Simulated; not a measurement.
# Li5Ti3: one candidate of a structure search

The task: take a trial cell of Li5Ti3 to zero force and stress.

Computed with an electronic-structure code (DFT PBE, scalar-relativistic, plane waves, PAW, unless a step's input says otherwise).

## (1) The structure to begin with

Symmetry: Im-3m, No. 229, cubic system. Conventional cell: a = 5.763 Å, b = 5.763 Å, c = 5.763 Å, α = 90.00°, β = 90.00°, γ = 90.00°. Li (site symmetry m-3m) is surrounded by 8 Li at 2.50 Å. Li (site symmetry -3m) has 2 Li at 2.50 Å and 6 Ti at 2.50 Å as nearest neighbours. Ti (site symmetry 4/mmm) is surrounded by 8 Li at 2.50 Å.

Structure file:

```
CELL_PARAMETERS angstrom
-2.88174 2.88174 2.88174
2.88174 -2.88174 2.88174
2.88174 2.88174 -2.88174
ATOMIC_POSITIONS crystal
Li 0.00000 0.00000 0.00000
Li 0.00000 0.00000 0.50000
Li 0.00000 0.50000 0.00000
Li 0.50000 0.00000 0.00000
Li 0.50000 0.50000 0.50000
Ti 0.00000 0.50000 0.50000
Ti 0.50000 0.50000 0.00000
Ti 0.50000 0.00000 0.50000
```

Recipe of the guess: species swapped into a database cell of Fe5Co3 (Im-3m, No. 229), with Li on the Fe sites and Ti on the Co sites. The dimensions are guesses.

## (2) Probe: one point on a coarse mesh

input.yaml reads:

```yaml
crystal:
  lattice:
    - [-2.88173595, 2.88173595, 2.88173595]
    - [2.88173595, -2.88173595, 2.88173595]
    - [2.88173595, 2.88173595, -2.88173595]
  atoms:
    - { symbol: Li, position: [0.0, 0.0, 0.0] }
    - { symbol: Li, position: [0.0, 0.0, 0.5] }
    - { symbol: Li, position: [0.0, 0.5, 0.0] }
    - { symbol: Li, position: [0.5, 0.0, 0.0] }
    - { symbol: Li, position: [0.5, 0.5, 0.5] }
    - { symbol: Ti, position: [0.0, 0.5, 0.5] }
    - { symbol: Ti, position: [0.5, 0.5, 0.0] }
    - { symbol: Ti, position: [0.5, 0.0, 0.5] }
basis:
  ecutwfc: 420
kpoints:
  mp_grid: { grid: [4, 4, 4] }
hamiltonian:
  xc: pbe
scf:
  occupations: { method: gaussian, width: 0.1 }
  lower_state_search: "off"
output:
  forces: true
  stress: true
  eigenvalues: true
```

The run is started by

```console
$ dft run input.yaml --threads 1 --pin off --max-ram 2048MiB --backend cpu --events-out ev --progress --plain --runs-dir out
```

Output, cut to the lines that bear on the results:

```text
[...]
SCF converged after 7 iterations
Free energy (F): -8516.176666 eV
[...]
E sigma→0 (E₀):  -8516.149306 eV
Entropy (-TS):   -0.054720 eV (-6.840 meV/atom)
Fermi energy:    9.133446 eV
[...]
--- Forces (eV/Å), atoms counted from 1 ---
  atom   1  Li    -0.00000000    -0.00000000    -0.00000000
  atom   2  Li     0.00000000    -0.00000000     0.00000000
  atom   3  Li     0.00000000     0.00000000     0.00000000
  atom   4  Li     0.00000000    -0.00000000     0.00000000
  atom   5  Li     0.00000000     0.00000000     0.00000000
  atom   6  Ti     0.00000000    -0.00000000    -0.00000000
  atom   7  Ti     0.00000000    -0.00000000     0.00000000
  atom   8  Ti     0.00000000     0.00000000    -0.00000000
[...]
--- Stress (GPa, compression-positive) ---
       24.983714      -0.000000       0.000000
       -0.000000      24.983714      -0.000000
        0.000000       0.000000      24.983714
  P = ⅓ Tr σ = 24.9837 GPa (249.837 kbar)
--- Band table (eV; the first three rows and the last of 8) ---
[...]
```

It took 3.1 s on 1 thread of Intel Xeon Platinum 8488C (Sapphire Rapids), shared host; peak memory 0.41 GiB.

From the probe: pressure 25.0 GPa, largest force 0.00 eV/Å, gap on this mesh none (metal). A guess like this is first relaxed loosely on the coarse mesh.

[end of part 1 of 3]
